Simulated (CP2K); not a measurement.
# PBE/DZVP-MOLOPT-SR-GTH (core potential) run of CHBrF2 (bromodifluoromethane)

Aim: the energy change on altering one bond length of CHBrF2 (bromodifluoromethane) at PBE/DZVP-MOLOPT-SR-GTH (core potential), from 2 runs. 

The results are computed with CP2K 2026.2.

2 further runs of the same task are left out: 1 that didn't finish, 1 set aside as unsound or not needed.

**What was measured.**

NIST CCCBDB quotes, for the gas: dipole moment 1.5 D.

The runs below are set against these values where they give the same quantity.

## 1. The system as given

CHBrF2: 5 atoms, total charge 0, spin state singlet. As SMILES, `FC(F)Br`. The shape is that of a PBE0-D4/def2-TZVP optimisation.

Bond lengths: F1–C2 1.332 Å, C2–F3 1.332 Å, C2–Br4 1.938 Å, C2–H5 1.090 Å. Angles: F1–C2–F3 108.5°, F1–C2–Br4 109.7°, F3–C2–Br4 109.7°, F1–C2–H5 110.3°, F3–C2–H5 110.3°, Br4–C2–H5 108.2°.

## 2. A single-point energy at PBE/DZVP-MOLOPT-SR-GTH (core potential)

Contents of gas.inp:

```
&GLOBAL
 PROJECT_NAME gas
 RUN_TYPE ENERGY
 PRINT_LEVEL MEDIUM
&END GLOBAL

&FORCE_EVAL
 METHOD QS
 &DFT
  BASIS_SET_FILE_NAME BASIS_MOLOPT
  POTENTIAL_FILE_NAME GTH_POTENTIALS
  &QS
   METHOD GPW
   EPS_DEFAULT 1.0E-10
  &END QS
  &MGRID
   CUTOFF 400
   REL_CUTOFF 50
   NGRIDS 4
  &END MGRID
  &POISSON
   PERIODIC NONE
   POISSON_SOLVER MULTIPOLE
  &END POISSON
  &SCF
   SCF_GUESS ATOMIC
   EPS_SCF 1.0E-06
   MAX_SCF 100
   ADDED_MOS 10
   &DIAGONALIZATION
    ALGORITHM STANDARD
   &END DIAGONALIZATION
   &MIXING
    METHOD PULAY_MIXING
    ALPHA 0.2
    NBUFFER 8
   &END MIXING
  &END SCF
  &XC
   &XC_FUNCTIONAL PBE
   &END XC_FUNCTIONAL
  &END XC
  &PRINT
   &MOMENTS
    PERIODIC F
    REFERENCE COM
    MAX_MOMENT 1
   &END MOMENTS
   &MO ON
    ENERGIES T
    OCCUPATION_NUMBERS T
    NDIGITS 6
    &EACH
     QS_SCF 0
    &END EACH
    ADD_LAST NUMERIC
   &END MO
   &HIRSHFELD OFF
   &END HIRSHFELD
  &END PRINT
 &END DFT
 &SUBSYS
  &CELL
   ABC 9.4 8.7 9.1
   PERIODIC NONE
  &END CELL
  &COORD
   F      5.368090     3.618720     5.595805
   C      5.335510     4.261800     4.429645
   F      5.901620     3.488730     3.504195
   Br     3.498380     4.632320     3.937995
   H      5.865150     5.211270     4.505735
  &END COORD
  &KIND F
   BASIS_SET DZVP-MOLOPT-SR-GTH-q7
   POTENTIAL GTH-PBE-q7
  &END KIND
  &KIND C
   BASIS_SET DZVP-MOLOPT-SR-GTH-q4
   POTENTIAL GTH-PBE-q4
  &END KIND
  &KIND Br
   BASIS_SET DZVP-MOLOPT-SR-GTH-q7
   POTENTIAL GTH-PBE-q7
  &END KIND
  &KIND H
   BASIS_SET DZVP-MOLOPT-SR-GTH-q1
   POTENTIAL GTH-PBE-q1
  &END KIND
 &END SUBSYS
&END FORCE_EVAL
```

Launch:

```bash
$ OMP_NUM_THREADS=1 cp2k.psmp -i gas.inp -o gas.out
```

The program printed:

```text
CP2K| version string:                                       CP2K version 2026.2
[...]
 GLOBAL| Method name                                                        CP2K
[...]
 GLOBAL| Run type                                                         ENERGY
[...]
 DFT| Spin restricted Kohn-Sham (RKS) calculation                            RKS
 DFT| Multiplicity                                                             1
[...]
 DFT| Charge                                                                   0
[...]
 FUNCTIONAL| PBE:
 QS| Method:                                                                 GPW
[...]
 QS| Density cutoff [a.u.]:                                                200.0
[...]
 QS| Relative density cutoff [a.u.]:                                        25.0
[...]
                             - Atoms:                                          5
[...]
                             - Spherical basis functions:                     57
[...]
 Number of electrons:                                                         26
[...]
     1 NoMix/Diag. 0.20E+00    0.9     0.96207140       -68.1365042641 -6.81E+01
[...]
    14 Pulay/Diag. 0.20E+00    1.0     0.00000090       -68.1734880584  2.22E-05
  *** SCF run converged in    14 steps ***
[...]
  Overlap energy of the core charge distribution:               0.00000033193307
  Self energy of the core charge distribution:               -171.01563692420035
  Core Hamiltonian energy:                                     47.15477418926896
  Hartree energy:                                              69.70585308486407
  Exchange-correlation energy:                                -14.01847874028524
  Total energy:                                               -68.17348805841948
[...]
                     Mulliken Population Analysis
 #  Atom  Element  Kind  Atomic population                           Net charge
       1     F        1          7.088344                             -0.088344
       2     C        2          3.880582                              0.119418
       3     F        1          7.088896                             -0.088896
       4     Br       3          7.052675                             -0.052675
       5     H        4          0.889503                              0.110497
 # Total charge                             26.000000                  0.000000
[...]
  Dipole moment [Debye]
    X=  0.6389473E+00 Y=  0.1075464E+01 Z=  0.9831677E-01  Total=      1.2548078
 ENERGY| Total FORCE_EVAL ( QS ) energy [hartree]            -68.173488058419480
[...]
```

Wall time 14 s (1 thread of Arm Neoverse V1, shared host); peak memory 1.1 GiB.

## 3. The distorted shape

Contents of molecule.xyz:

```xyz
5

F     -0.108716    -0.237314     1.663856
C     -0.141296     0.405766     0.497696
F      0.707870    -0.753840    -0.890480
Br    -1.978426     0.776286     0.006046
H      0.388344     1.355236     0.573786
```

Contents of job.inp:

```
&GLOBAL
 PROJECT_NAME job
 RUN_TYPE ENERGY
 PRINT_LEVEL MEDIUM
&END GLOBAL

&FORCE_EVAL
 METHOD QUICKSTEP
 &DFT
  BASIS_SET_FILE_NAME BASIS_MOLOPT
  POTENTIAL_FILE_NAME GTH_POTENTIALS
  &QS
   METHOD GPW
   EPS_DEFAULT 1.0E-10
  &END QS
  &MGRID
   CUTOFF 400
   REL_CUTOFF 50
   NGRIDS 4
  &END MGRID
  &POISSON
   PERIODIC NONE
   POISSON_SOLVER MULTIPOLE
  &END POISSON
  &SCF
   SCF_GUESS ATOMIC
   EPS_SCF 1.0E-06
   MAX_SCF 150
   ADDED_MOS 10
   &DIAGONALIZATION
    ALGORITHM STANDARD
   &END DIAGONALIZATION
   &MIXING
    METHOD BROYDEN_MIXING
    ALPHA 0.2
    NBUFFER 8
   &END MIXING
  &END SCF
  &XC
   &XC_FUNCTIONAL PBE
   &END XC_FUNCTIONAL
  &END XC
  &PRINT
   &MOMENTS
    PERIODIC F
    REFERENCE COM
    MAX_MOMENT 1
   &END MOMENTS
   &MO ON
    ENERGIES T
    OCCUPATION_NUMBERS T
    NDIGITS 6
    &EACH
     QS_SCF 0
    &END EACH
    ADD_LAST NUMERIC
   &END MO
   &HIRSHFELD OFF
   &END HIRSHFELD
  &END PRINT
 &END DFT
 &SUBSYS
  &CELL
   ABC 9.7 9.1 9.6
   PERIODIC NONE
  &END CELL
  &TOPOLOGY
   COORD_FILE_NAME molecule.xyz
   COORD_FILE_FORMAT XYZ
   &CENTER_COORDINATES
   &END CENTER_COORDINATES
  &END TOPOLOGY
  &KIND F
   BASIS_SET DZVP-MOLOPT-SR-GTH-q7
   POTENTIAL GTH-PBE-q7
  &END KIND
  &KIND C
   BASIS_SET DZVP-MOLOPT-SR-GTH-q4
   POTENTIAL GTH-PBE-q4
  &END KIND
  &KIND Br
   BASIS_SET DZVP-MOLOPT-SR-GTH-q7
   POTENTIAL GTH-PBE-q7
  &END KIND
  &KIND H
   BASIS_SET DZVP-MOLOPT-SR-GTH-q1
   POTENTIAL GTH-PBE-q1
  &END KIND
 &END SUBSYS
&END FORCE_EVAL
```

Launch:

```bash
$ OMP_NUM_THREADS=1 cp2k.psmp job.inp > job.out
```

The program printed:

```text
CP2K| version string:                                       CP2K version 2026.2
[...]
 GLOBAL| Method name                                                        CP2K
[...]
 GLOBAL| Run type                                                         ENERGY
[...]
 DFT| Spin restricted Kohn-Sham (RKS) calculation                            RKS
 DFT| Multiplicity                                                             1
[...]
 DFT| Charge                                                                   0
[...]
 FUNCTIONAL| PBE:
 QS| Method:                                                                 GPW
[...]
 QS| Density cutoff [a.u.]:                                                200.0
[...]
 QS| Relative density cutoff [a.u.]:                                        25.0
[...]
                             - Atoms:                                          5
[...]
                             - Spherical basis functions:                     57
[...]
 Number of electrons:                                                         26
[...]
     1 NoMix/Diag. 0.20E+00    1.0     0.90872911       -67.8887506137 -6.79E+01
[...]
    21 Broy./Diag. 0.20E+00    1.2     0.00000087       -68.0923380000 -1.35E-05
  *** SCF run converged in    21 steps ***
[...]
  Overlap energy of the core charge distribution:               0.00000032813232
  Self energy of the core charge distribution:               -171.01563692420035
  Core Hamiltonian energy:                                     46.48862758205833
  Hartree energy:                                              70.25964346316862
  Exchange-correlation energy:                                -13.82497244916949
  Total energy:                                               -68.09233800001057
[...]
                     Mulliken Population Analysis
 #  Atom  Element  Kind  Atomic population                           Net charge
       1     F        1          7.018757                             -0.018757
       2     C        2          3.812993                              0.187007
       3     F        1          7.370872                             -0.370872
       4     Br       3          6.915975                              0.084025
       5     H        4          0.881404                              0.118596
 # Total charge                             26.000000                  0.000000
[...]
  Dipole moment [Debye]
    X= -0.1582692E+01 Y=  0.2731609E+01 Z=  0.1975739E+01  Total=      3.7242645
 ENERGY| Total FORCE_EVAL ( QS ) energy [hartree]            -68.092338000010571
[...]
```

Wall time 25 s (1 thread of Arm Neoverse V1, shared host); peak memory 1.3 GiB.

## 4. Results

At PBE/DZVP-MOLOPT-SR-GTH (core potential):

| quantity | value |
| --- | --- |
| first shape: total energy | -68.17349 Eh |
| first shape: dipole moment | 1.25 D |
| first shape: HOMO energy | -7.33 eV |
| first shape: LUMO energy | -1.34 eV |
| first shape: HOMO–LUMO gap | 5.99 eV |
| distorted shape: total energy | -68.09234 Eh |
| distorted shape: dipole moment | 3.72 D |
| distorted shape: HOMO energy | -7.56 eV |
| distorted shape: LUMO energy | -4.47 eV |
| distorted shape: HOMO–LUMO gap | 3.09 eV |
| energy change with the C2–F3 bond stretched from 1.332 to 1.998 Å | 2.208 eV |

One bond (distorted shape) is far stretched, which a spin-restricted single reference describes badly; a broken-symmetry solution may lie lower. With the C2–F3 bond stretched from 1.332 to 1.998 Å the energy rises by 2.21 eV (51 kcal/mol). The first shape isn't relaxed at this level, so the change isn't measured from a minimum. A restricted reference can't describe the breaking bond well at this length. Experiment gives 1.50 D for the dipole moment (NIST CCCBDB), so the computed value is 0.25 D (16 %) too low.
